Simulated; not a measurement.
# LuHf4O: a trial structure relaxed, part 3 of 3

Where does this trial cell of LuHf4O go when cell and atoms are let free?

DFT PBE, scalar-relativistic, plane waves, PAW. Earlier steps stand in the parts before.

### Step 4. Final relaxation

The end of the coarse run is made exact in the group found at a tolerance of 0.06 Å and reduced to its primitive cell.

File input.yaml:

```yaml
crystal:
  lattice:
    - [0.0, 4.1279673979, 4.1279673979]
    - [4.1279673979, 0.0, 4.1279673979]
    - [4.1279673979, 4.1279673979, 0.0]
  atoms:
    - { symbol: Lu, position: [0.75, 0.75, 0.75] }
    - { symbol: Hf, position: [0.6337764978, 0.1220745007, 0.1220745007] }
    - { symbol: Hf, position: [0.1220745007, 0.6337764978, 0.1220745007] }
    - { symbol: Hf, position: [0.1220745007, 0.1220745007, 0.1220745007] }
    - { symbol: Hf, position: [0.1220745007, 0.1220745007, 0.6337764978] }
    - { symbol: O, position: [0.5, 0.5, 0.5] }
basis:
  ecutwfc: 420
kpoints:
  mp_grid: { grid: [8, 8, 8] }
hamiltonian:
  xc: pbe
scf:
  occupations: { method: gaussian, width: 0.1 }
output:
  forces: true
  stress: true
  eigenvalues: true
  write_density: true
  write_potential: true
  elf: true
  volumetric_format: npy
relax:
  adjacent_minimum: "off"
  f_tol: 0.01
  max_steps: 80
  cell: { stress_tol: 0.05 }
```

Command:

```console
$ dft run input.yaml --threads 1 --pin off --max-ram 2560MiB --backend cpu --events-out ev --progress --plain --runs-dir out
```

What it wrote:

```text
Warning: RAYON_NUM_THREADS=1 ignored (pool sized by the plan → 1); use --threads N
[... 10 set-up lines as earlier in the session ...]
Crystal: 6 atoms, lattice volume = 140.682 Å³
Basis set: ecut = 420 eV, 2733 PW (Γ), exchange–correlation on 80×80×80 points (8 copies of the dense FFT grid, shifted against one another)
Bands: 81, of which v1, the nominal top of the filled ones, is band 68 counted from 1 (67 counted from 0)
[... 1 set-up line as earlier in the session ...]
Space group: F-43m (ITA 216), of the structure as read, at distance tolerance 5.2e-5 Å
k-points: 29 of 512 (time reversal used)
[... 10 set-up lines as earlier in the session ...]
SCF iter   1: F=—  HF=-78178.587524 eV  |F-HF|=—  |Δ(HF+E_count)|=         —  Δρ=1.37e-2  dr2=5.64e-1  ethr=1.77e-3  ⟨swp⟩=6.1  Hψ=8201  notcnv=0  defer=2
preconditioner: auto → Kerker (q_TF=auto, 2.710 Å⁻¹)  [metal: Δε(μ)=0.031 eV  Ē_g=15.585 eV  σ=0.100 eV  W_gap=0.17  n_scr=58 (ndim 8)  ℏωp=35.0 eV  f_vac=0.000  D(μ)=9.15/eV (n_scr^D=112)]
SCF iter   2: F=—  HF=-78178.543504 eV  |F-HF|=—  |Δ(HF+E_count)|=   4.40e-2  Δρ=6.94e-3  dr2=1.80e-1  ethr=4.18e-4  ⟨swp⟩=2.1  Hψ=4528  notcnv=0  defer=2
SCF iter   3: F=—  HF=-78178.547738 eV  |F-HF|=—  |Δ(HF+E_count)|=   4.23e-3  Δρ=3.70e-3  dr2=2.09e-2  ethr=1.33e-4  ⟨swp⟩=2.4  Hψ=4119  notcnv=0  defer=2
SCF iter   4: F=—  HF=-78178.523973 eV  |F-HF|=—  |Δ(HF+E_count)|=   2.38e-2  Δρ=1.89e-3  dr2=5.74e-3  ethr=1.55e-5  ⟨swp⟩=3.0  Hψ=4754  notcnv=0  defer=6
SCF iter   5: F=—  HF=-78178.522902 eV  |F-HF|=—  |Δ(HF+E_count)|=   1.07e-3  Δρ=8.35e-4  dr2=2.17e-3  ethr=4.25e-6  ⟨swp⟩=2.3  Hψ=4059  notcnv=0  defer=6
SCF iter   6: F=—  HF=-78178.522632 eV  |F-HF|=—  |Δ(HF+E_count)|=   2.70e-4  Δρ=2.67e-4  dr2=1.32e-4  ethr=1.60e-6  ⟨swp⟩=2.6  Hψ=3831  notcnv=0  defer=6
SCF iter   7: F=—  HF=-78178.522712 eV  |F-HF|=—  |Δ(HF+E_count)|=   7.95e-5  Δρ=1.63e-4  dr2=3.12e-5  ethr=9.80e-8  ⟨swp⟩=2.4  Hψ=4183  notcnv=0  defer=6
SCF iter   8: F=—  HF=-78178.522647 eV  |F-HF|=—  |Δ(HF+E_count)|=   6.47e-5  Δρ=9.44e-5  dr2=1.53e-5  ethr=2.31e-8  ⟨swp⟩=3.7  Hψ=5855  notcnv=0  defer=6
SCF iter   9: F=—  HF=-78178.522650 eV  |F-HF|=—  |Δ(HF+E_count)|=   3.33e-6  Δρ=2.84e-5  dr2=1.49e-6  ethr=1.13e-8  ⟨swp⟩=3.0  Hψ=4257  notcnv=0  defer=6
SCF iter  10: F=—  HF=-78178.522650 eV  |F-HF|=—  |Δ(HF+E_count)|=   5.95e-7  Δρ=6.81e-6  dr2=5.87e-8  ethr=7.41e-11  ⟨swp⟩=17.2  Hψ=24829  notcnv=0
SCF iter  11: F=-78178.522650 eV  HF=-78178.522650 eV  |F-HF|=1.46e-10  |Δ(HF+E_count)|=   7.67e-9  Δρ=1.56e-6  dr2=3.32e-9  ethr=4.35e-11  ⟨swp⟩=11.2  Hψ=20406  notcnv=0
SCF 1 converged in 11 iterations: F = -78178.522650 eV  dr2 = 3.32e-9
relax step   1: F+E_penalty+E_count = -78178.52264961 eV  Δ(F+E_penalty+E_count) = +0.000e0 eV  max|allowed force component| = 2.255e-2 eV/Å  Δτ_max = 0.0000 Å  P = +0.189 GPa  Ω = 140.682 Å³  (11 SCF iters, dr2 threshold 1.00e-7 eV, accepted)
Crystal: 6 atoms, lattice volume = 141.549 Å³
[... 2 set-up lines as earlier in the session ...]
iter 1 solved again at ethr=1.49e-5 eV; its pass at ethr=3.10e-3 eV (dr2=2.01e-2 eV) is discarded
SCF iter   1: F=—  HF=-78178.523803 eV  |F-HF|=—  |Δ(HF+E_count)|=         —  Δρ=2.73e-3  dr2=2.02e-2  ethr=1.49e-5  ⟨swp⟩=2.0  Hψ=8794  notcnv=0
preconditioner: auto → Kerker (q_TF=auto, 2.707 Å⁻¹)  [metal: Δε(μ)=0.006 eV  Ē_g=15.604 eV  σ=0.100 eV  W_gap=0.04  n_scr=58 (ndim 8)  ℏωp=34.9 eV  f_vac=0.000  D(μ)=9.25/eV (n_scr^D=112)]
SCF iter   2: F=—  HF=-78178.522310 eV  |F-HF|=—  |Δ(HF+E_count)|=   1.49e-3  Δρ=1.36e-3  dr2=6.11e-3  ethr=1.49e-5  ⟨swp⟩=1.3  Hψ=2361  notcnv=0
SCF iter   3: F=—  HF=-78178.521583 eV  |F-HF|=—  |Δ(HF+E_count)|=   7.28e-4  Δρ=2.28e-4  dr2=1.43e-4  ethr=4.53e-6  ⟨swp⟩=2.0  Hψ=3992  notcnv=0
SCF iter   4: F=—  HF=-78178.521544 eV  |F-HF|=—  |Δ(HF+E_count)|=   3.93e-5  Δρ=1.84e-4  dr2=6.75e-5  ethr=1.06e-7  ⟨swp⟩=3.0  Hψ=4510  notcnv=0
SCF iter   5: F=—  HF=-78178.521501 eV  |F-HF|=—  |Δ(HF+E_count)|=   4.25e-5  Δρ=8.48e-5  dr2=2.14e-5  ethr=5.00e-8  ⟨swp⟩=2.9  Hψ=4253  notcnv=0
SCF iter   6: F=—  HF=-78178.521496 eV  |F-HF|=—  |Δ(HF+E_count)|=   4.85e-6  Δρ=4.24e-5  dr2=6.34e-6  ethr=1.58e-8  ⟨swp⟩=2.0  Hψ=3817  notcnv=0
SCF iter   7: F=—  HF=-78178.521494 eV  |F-HF|=—  |Δ(HF+E_count)|=   2.08e-6  Δρ=2.15e-5  dr2=7.66e-7  ethr=4.69e-9  ⟨swp⟩=2.0  Hψ=4266  notcnv=0
SCF iter   8: F=-78178.521494 eV  HF=-78178.521494 eV  |F-HF|=2.21e-8  |Δ(HF+E_count)|=   4.36e-8  Δρ=5.70e-6  dr2=4.79e-8  ethr=6.61e-11  ⟨swp⟩=11.3  Hψ=22936  notcnv=0
SCF 2 converged in 8 iterations: F = -78178.521494 eV  dr2 = 4.79e-8
relax step   2: F+E_penalty+E_count = -78178.52149400 eV  Δ(F+E_penalty+E_count) = +1.156e-3 eV  max|allowed force component| = 4.840e-2 eV/Å  Δτ_max = 0.0053 Å  P = -0.189 GPa  Ω = 141.549 Å³  energy of the carried Pulay correction = -6.633e-4 eV  (8 SCF iters, dr2 threshold 8.92e-8 eV, rejected (line search))
Crystal: 6 atoms, lattice volume = 141.084 Å³
iter 1 solved again at ethr=4.76e-6 eV; its pass at ethr=3.10e-3 eV (dr2=6.42e-3 eV) is discarded
SCF iter   1: F=—  HF=-78178.523508 eV  |F-HF|=—  |Δ(HF+E_count)|=         —  Δρ=1.52e-3  dr2=6.42e-3  ethr=4.76e-6  ⟨swp⟩=2.0  Hψ=8604  notcnv=0
preconditioner: auto → Kerker (q_TF=auto, 2.708 Å⁻¹)  [metal: Δε(μ)=0.014 eV  Ē_g=15.602 eV  σ=0.100 eV  W_gap=0.08  n_scr=58 (ndim 8)  ℏωp=35.0 eV  f_vac=0.000  D(μ)=9.26/eV (n_scr^D=112)]
SCF iter   2: F=—  HF=-78178.523001 eV  |F-HF|=—  |Δ(HF+E_count)|=   5.07e-4  Δρ=7.73e-4  dr2=1.99e-3  ethr=4.76e-6  ⟨swp⟩=1.2  Hψ=2359  notcnv=0
SCF iter   3: F=—  HF=-78178.522749 eV  |F-HF|=—  |Δ(HF+E_count)|=   2.52e-4  Δρ=1.20e-4  dr2=3.59e-5  ethr=1.47e-6  ⟨swp⟩=2.0  Hψ=4029  notcnv=0
SCF iter   4: F=—  HF=-78178.522735 eV  |F-HF|=—  |Δ(HF+E_count)|=   1.35e-5  Δρ=9.37e-5  dr2=1.81e-5  ethr=2.66e-8  ⟨swp⟩=3.0  Hψ=4635  notcnv=0
SCF iter   5: F=—  HF=-78178.522728 eV  |F-HF|=—  |Δ(HF+E_count)|=   6.98e-6  Δρ=4.38e-5  dr2=5.95e-6  ethr=1.34e-8  ⟨swp⟩=3.0  Hψ=4218  notcnv=0
SCF iter   6: F=—  HF=-78178.522721 eV  |F-HF|=—  |Δ(HF+E_count)|=   7.62e-6  Δρ=2.22e-5  dr2=1.64e-6  ethr=4.41e-9  ⟨swp⟩=2.0  Hψ=3838  notcnv=0
SCF iter   7: F=—  HF=-78178.522720 eV  |F-HF|=—  |Δ(HF+E_count)|=   7.29e-7  Δρ=1.15e-5  dr2=2.10e-7  ethr=1.21e-9  ⟨swp⟩=2.0  Hψ=4289  notcnv=0
SCF iter   8: F=—  HF=-78178.522720 eV  |F-HF|=—  |Δ(HF+E_count)|=   1.35e-8  Δρ=3.00e-6  dr2=1.24e-8  ethr=1.55e-10  ⟨swp⟩=2.0  Hψ=4249  notcnv=0
SCF iter   9: F=—  HF=-78178.522720 eV  |F-HF|=—  |Δ(HF+E_count)|=   1.25e-9  Δρ=7.19e-7  dr2=5.91e-10  ethr=9.22e-12  ⟨swp⟩=2.2  Hψ=4309  notcnv=0
SCF iter  10: F=—  HF=-78178.522720 eV  |F-HF|=—  |Δ(HF+E_count)|=  2.33e-10  Δρ=3.71e-7  dr2=2.01e-10  ethr=1.00e-12  ⟨swp⟩=2.9  Hψ=4383  notcnv=0
SCF iter  11: F=-78178.522720 eV  HF=-78178.522720 eV  |F-HF|=2.91e-11  |Δ(HF+E_count)|=    0.00e0  Δρ=7.75e-8  dr2=8.88e-12  ethr=1.00e-12  ⟨swp⟩=7.5  Hψ=15857  notcnv=0
SCF 3 converged in 11 iterations: F = -78178.522720 eV  dr2 = 8.88e-12
relax step   3: F+E_penalty+E_count = -78178.52272004 eV  Δ(F+E_penalty+E_count) = -7.043e-5 eV  max|allowed force component| = 1.288e-3 eV/Å  Δτ_max = 0.0018 Å  P = +0.006 GPa  Ω = 141.084 Å³  energy of the carried Pulay correction = -3.078e-4 eV  (11 SCF iters, accepted)
Initial wavefunctions: pseudopotential atomic-orbital guess (no wavefunctions were taken with the density)
iter 1 solved again at ethr=2.32e-8 eV; its pass at ethr=3.10e-3 eV (dr2=3.14e-5 eV) is discarded
SCF iter   1: F=—  HF=-78178.523032 eV  |F-HF|=—  |Δ(HF+E_count)|=         —  Δρ=1.07e-5  dr2=4.23e-8  ethr=2.32e-8  ⟨swp⟩=5.2  Hψ=18828  notcnv=0
preconditioner: auto → Kerker (q_TF=auto, 2.708 Å⁻¹)  [metal: Δε(μ)=0.013 eV  Ē_g=15.603 eV  σ=0.100 eV  W_gap=0.07  n_scr=58 (ndim 8)  ℏωp=35.0 eV  f_vac=0.000  D(μ)=9.25/eV (n_scr^D=112)]
SCF iter   2: F=—  HF=-78178.523040 eV  |F-HF|=—  |Δ(HF+E_count)|=   8.00e-6  Δρ=5.31e-6  dr2=8.25e-9  ethr=3.13e-11  ⟨swp⟩=4.1  Hψ=6535  notcnv=0
SCF iter   3: F=—  HF=-78178.523040 eV  |F-HF|=—  |Δ(HF+E_count)|=   7.61e-9  Δρ=2.56e-6  dr2=1.25e-9  ethr=6.11e-12  ⟨swp⟩=3.0  Hψ=4588  notcnv=0
SCF iter   4: F=—  HF=-78178.523040 eV  |F-HF|=—  |Δ(HF+E_count)|=   3.06e-9  Δρ=7.93e-7  dr2=4.23e-10  ethr=1.00e-12  ⟨swp⟩=3.0  Hψ=4924  notcnv=0
SCF iter   5: F=—  HF=-78178.523040 eV  |F-HF|=—  |Δ(HF+E_count)|=  1.02e-10  Δρ=4.44e-7  dr2=1.74e-10  ethr=1.00e-12  ⟨swp⟩=2.0  Hψ=3883  notcnv=0
SCF iter   6: F=-78178.523040 eV  HF=-78178.523040 eV  |F-HF|=0.00e0  |Δ(HF+E_count)|=  5.82e-11  Δρ=8.24e-8  dr2=6.21e-12  ethr=1.00e-12  ⟨swp⟩=9.1  Hψ=16062  notcnv=0
SCF 4 converged in 6 iterations: F = -78178.523040 eV  dr2 = 6.21e-12
relax step   4: F+E_penalty+E_count = -78178.52304016 eV  Δ(F+E_penalty+E_count) = -3.201e-4 eV  max|allowed force component| = 1.272e-3 eV/Å  Δτ_max = 0.0000 Å  P = +0.009 GPa  Ω = 141.084 Å³  stress off target by 8.67e-3 GPa  SCF on the basis re-selected at this cell (its energy is not comparable with the rows above)  (6 SCF iters)
basis re-selected at this cell: Δ(F+E_penalty+E_count) = -3.201e-4 eV, ΔP = +0.003 GPa vs the last step (what re-selecting the basis moved, of the pressure what is left beyond the Pulay correction that the steps carried, after the strain that the cell walked since its last selection, with what the two solves' SCF thresholds leave and, on support functions, any second-order correction that the steps lacked; it is no measure of the basis error at this ecutwfc). This SCF's stress stands 8.67e-3 GPa from its target on what of the cell is left free (relax.cell.stress_tol is 5.00e-2 GPa) and its largest allowed force component is 1.27e-3 eV/Å (relax.f_tol is 1.00e-2 eV/Å): within both
SCF converged after 6 iterations
Free energy (F): -78178.523040 eV
Harris-Foulkes:  -78178.523040 eV  (|F-HF|=0.00e0)
Internal energy: -78178.476806 eV  (E = F + TS)
E sigma→0 (E₀):  -78178.499923 eV
Entropy (-TS):   -0.046234 eV (-7.706 meV/atom)
Fermi energy:    15.040146 eV
--- Per-component energies (eV) ---
  E_band       = -252.948738
  E_kinetic    = 2292.197142
  E_local      = -31177.381957  (includes V_loc(G=0)·N_el)
  E_nonlocal   = -4351.751462
  E_hartree    = 14199.690445
  E_xc         = -1491.310404
  E_vxc        = -1415.392640  (∫ρ·V_xc dr)
  E_paw        = -35244.008338  (= ΣΔE_a)
  E_vpaw       = 5999.996919  (= ΣTr[D̂ρ^β])
  E_aug_tail   = 0.002238  (compensation charges beyond the density's cutoff)
  E_ewald      = -22405.914469
  E_smearing   = -0.046234  (= −TS)
  E_closure    = -0.000000  (closes the sum)
  Σ components = -78178.523040   (vs F -78178.523040, Δ=0.00e0)
--- Forces (eV/Å), atoms counted from 1 ---
  atom   1  Lu    -0.00000000     0.00000000    -0.00000000
  atom   2  Hf     0.00127199    -0.00127199    -0.00127199
  atom   3  Hf    -0.00127199     0.00127199    -0.00127199
  atom   4  Hf     0.00127199     0.00127199     0.00127199
  atom   5  Hf    -0.00127199    -0.00127199     0.00127199
  atom   6  O      0.00000000    -0.00000000     0.00000000
  max |Σ_I F_I| component: 2.21e-16 eV/Å
--- Stress (GPa, compression-positive) ---
        0.008667       0.000000       0.000000
        0.000000       0.008667       0.000000
        0.000000       0.000000       0.008667
  P = ⅓ Tr σ = 0.0087 GPa (0.087 kbar)
--- Band table (eV; the first three rows and the last of 29) ---
  k-point 0: bands = ["-46.6817", "-46.5623", "-46.5623", "-46.5623", "-40.9183", "-16.2529", "-15.6797", "-15.6797", "-15.6797", "-15.5028", "-15.5028", "-15.0103", "-15.0103", "-15.0103", "-14.7816", "-14.7816", "-14.7816", "-11.5769", "-11.5769", "-11.5769", "-1.0948", "3.3499", "3.3690", "3.3690", "3.3690", "3.3699", "3.3699", "3.3878", "3.3884", "3.3884", "3.3884", "3.3939", "3.3939", "3.3939", "3.4214", "3.4214", "3.4214", "3.4246", "3.4482", "3.4482", "3.4571", "3.4571", "3.4571", "3.4592", "3.4592", "3.4592", "3.4892", "3.4892", "3.4892", "8.9944", "10.3256", "10.3256", "10.3256", "10.3366", "10.3366", "10.3366", "10.3455", "11.9015", "12.5154", "12.5154", "12.5154", "12.7653", "12.7653", "12.7653", "14.6423", "14.6423", "14.8728", "14.8728", "14.8728", "16.7582", "16.7582", "17.1039", "17.1039", "17.1039", "17.9678", "19.1427", "19.1427", "19.1427", "19.2568", "19.2568", "19.2568"]
  k-point 1: bands = ["-46.6786", "-46.5654", "-46.5623", "-46.5623", "-40.9183", "-16.2220", "-15.6705", "-15.6656", "-15.6656", "-15.4956", "-15.4956", "-15.0277", "-15.0277", "-15.0102", "-14.8296", "-14.7880", "-14.7880", "-11.5777", "-11.5767", "-11.5767", "-1.0932", "3.3521", "3.3695", "3.3711", "3.3711", "3.3715", "3.3715", "3.3878", "3.3888", "3.3898", "3.3898", "3.3940", "3.3940", "3.3951", "3.4198", "3.4213", "3.4213", "3.4239", "3.4470", "3.4470", "3.4553", "3.4553", "3.4555", "3.4567", "3.4592", "3.4592", "3.4849", "3.4849", "3.4892", "9.1226", "10.3263", "10.3263", "10.3263", "10.3360", "10.3360", "10.3364", "10.3451", "11.9087", "12.5236", "12.5236", "12.5240", "12.8743", "12.8743", "12.9472", "14.6943", "14.6943", "14.7286", "14.8667", "14.8667", "16.6904", "16.6904", "16.8861", "17.0972", "17.0972", "17.6796", "19.0050", "19.0050", "19.0126", "19.2189", "19.2446", "19.2446"]
  k-point 2: bands = ["-46.6704", "-46.5738", "-46.5623", "-46.5623", "-40.9183", "-16.1433", "-15.6364", "-15.6336", "-15.6336", "-15.4670", "-15.4670", "-15.0811", "-15.0811", "-15.0102", "-14.9613", "-14.8010", "-14.8010", "-11.5794", "-11.5763", "-11.5763", "-1.0896", "3.3577", "3.3717", "3.3740", "3.3740", "3.3779", "3.3779", "3.3866", "3.3913", "3.3944", "3.3944", "3.3949", "3.3949", "3.3981", "3.4155", "3.4208", "3.4208", "3.4219", "3.4413", "3.4413", "3.4456", "3.4527", "3.4527", "3.4557", "3.4590", "3.4590", "3.4737", "3.4737", "3.4892", "9.4677", "10.3280", "10.3280", "10.3281", "10.3348", "10.3348", "10.3361", "10.3435", "11.9644", "12.5573", "12.5683", "12.5683", "13.1222", "13.1222", "13.3556", "14.4522", "14.7110", "14.7110", "15.0201", "15.0201", "16.3018", "16.4969", "16.4969", "16.9143", "17.0650", "17.0650", "18.7818", "18.7818", "18.8540", "19.1311", "19.1349", "19.1349"]
  k-point 28: bands = ["-46.6394", "-46.6051", "-46.5623", "-46.5623", "-40.9184", "-15.8193", "-15.6732", "-15.5379", "-15.4981", "-15.3958", "-15.3587", "-15.2513", "-15.2493", "-15.1092", "-15.1020", "-14.8987", "-14.8952", "-11.5803", "-11.5768", "-11.5763", "-1.0820", "3.3789", "3.3808", "3.3822", "3.3866", "3.3905", "3.3911", "3.3930", "3.3967", "3.3984", "3.4029", "3.4033", "3.4047", "3.4065", "3.4115", "3.4125", "3.4140", "3.4181", "3.4243", "3.4277", "3.4311", "3.4337", "3.4430", "3.4486", "3.4491", "3.4584", "3.4588", "3.4628", "3.4633", "10.3301", "10.3307", "10.3315", "10.3319", "10.3337", "10.3343", "10.3352", "11.2946", "11.5103", "11.8306", "13.0561", "13.3018", "13.4099", "13.9473", "14.2601", "14.4064", "14.6507", "14.7166", "14.9062", "15.1172", "15.3445", "16.0283", "16.1593", "16.4694", "16.6194", "16.9083", "17.2038", "17.3568", "17.7873", "17.9755", "19.4222", "19.7704"]
--- Relaxed structure (3 steps of the walk, 2 accepted, 1 SCFs on fresh bases) ---
  F+E_penalty+E_count = -78178.52304016 eV   max|allowed force component| = 1.272e-3 eV/Å   (the final SCF, on the basis selected at the relaxed cell)
  cell:  # Å, volume = 141.0837 Å³
    - [-5.09537203289559e-35, 4.131891585698087, 4.131891585698087]
    - [4.131891585698087, -5.09537203289559e-35, 4.131891585698087]
    - [4.131891585698087, 4.131891585698087, -1.528611609868677e-34]
  atoms:
    - { symbol: Lu, position: [0.75, 0.75, 0.75] }
    - { symbol: Hf, position: [0.6341617425277138, 0.12194608582409538, 0.12194608582409538] }
    - { symbol: Hf, position: [0.12194608582409538, 0.6341617425277138, 0.12194608582409538] }
    - { symbol: Hf, position: [0.12194608582409541, 0.12194608582409541, 0.12194608582409541] }
    - { symbol: Hf, position: [0.12194608582409541, 0.12194608582409541, 0.6341617425277138] }
    - { symbol: O, position: [0.5, 0.5, 0.5] }
```

Run time: 51 s. Hardware: 1 thread of AMD EPYC 9R45 (Zen 5), shared host; peak memory 0.65 GiB.

The steps of the relaxation:

| step | E - E(step 1) (eV/cell) | largest force component (eV/Å) | pressure (GPa) | volume (Å³) |
| --- | --- | --- | --- | --- |
| 1 | 0.0000 | 0.0225 | 0.19 | 140.68 |
| 2 | 0.0012 | 0.0484 | -0.19 | 141.55 |
| 3 | -0.0001 | 0.0013 | 0.01 | 141.08 |
| 4 | -0.0004 | 0.0013 | 0.01 | 141.08 |

Step 1 is the start. Step 4 repeats the geometry before it on a plane-wave basis chosen anew for that cell, so its energy need not be comparable with the rows above. Step 2 was tried and not accepted.

Lengths and angles in the start's conventional setting:

|  | before | after | change |
| --- | --- | --- | --- |
| a (Å) | 8.256 | 8.264 | +0.1 % |
| b (Å) | 8.256 | 8.264 | +0.1 % |
| c (Å) | 8.256 | 8.264 | +0.1 % |
| volume (Å³/atom) | 23.45 | 23.51 | +0.3 % |
| shortest distance (Å) | 2.851 | 2.850 | 0.0 % |
| space group (0.01 Å) | F-43m | F-43m | same |

The run keeps the 24 symmetry operations of the start, so it could not have lowered the symmetry.

Axes a, b and c in the maps are those of this run's conventional cell (a, b, c = 8.264, 8.264, 8.264 Å).

Density in a lattice plane of the grid's cell (edges 8.26 and 8.26 Å, at 0.122 of the third edge), which holds Hf.

Ten even steps from ' ' (0.06 e/Å³) to '@' (28.66 e/Å³):
```
    ..::..                                      
  ..**@@++..                                    
  ..**@@++..                                    
    ..::..                                      
                                                
                ..::..                          
              ..++@@**..                        
              ..++@@**..                        
                ..::..                          
                                                
                            ..::..              
                          ..**@@++..            
                          ..**@@++..            
                            ..::..              
                                                
                                        ..::..  
                                      ..++@@**..
                                      ..++@@**..
                                        ..::..  
                                                
```
Columns run along the first of these edges and rows up along the second, over one cell in 24 and 20 even steps from the bottom left corner. Atoms in the plane (fractional): Hf at (0.12, 0.88), Hf at (0.62, 0.38), Hf at (0.38, 0.62), Hf at (0.88, 0.12).

ELF in the same plane.

Ten even steps from '0' (0.05) to '9' (0.85):
```
148984001123431012344554
279997201111110001257884
279997212211100000014773
147873222101121000111353
101212221210133101210133
110122237874135311100012
111221279997237741000000
111110279997248875210001
432110048984145544321013
652111111221212211111125
431012344554148984001123
110001257884279997201111
100000014773279997212211
121000111353147873222101
133101210133101212221210
135311100012110122237874
237741000000111221279997
248875210001111110279997
145544321013432110048984
212211111125652111111221
```
Columns run along the first of these edges and rows up along the second, over one cell in 24 and 20 even steps from the bottom left corner. Atoms in the plane (fractional): Hf at (0.12, 0.88), Hf at (0.62, 0.38), Hf at (0.38, 0.62), Hf at (0.88, 0.12).

Both are smooth fields of the valence electrons: close to the nuclei they are not physical.

Outside the cores ELF peaks at 0.83 in the shell around O, 0.6 Å from O; 0.79 between the atoms, 1.9 Å from Lu.

### Step 5. Results

This closing draws on all 3 parts. Changes of volume or cell count from the first structure of part 1.

```
                                                              quantity                                                                      value
                                symmetry at the end (tolerance 0.05 Å)                                                space group F-43m (No. 216)
                                                     conventional cell  a = 8.264 Å, b = 8.264 Å, c = 8.264 Å, α = 90.00°, β = 90.00°, γ = 90.00°
                                                                volume                                                              23.51 Å³/atom
energy over the elements (uncorrected; H, N, O, F and Cl as molecules)                                                              +0.72 eV/atom
                                                       gap on the mesh                                                               none (metal)
```

The space group F-43m (No. 216) is kept, and the volume per atom grows by 25.6 % from the first guess. With a positive formation energy it can't be a ground state. No finished test with a distortion of lower symmetry is shown, so the end may be a saddle point. Spin-orbit coupling is left out for Hf, Lu. The final runs have no spin polarisation, so no magnetic state was tried and one may lie lower.
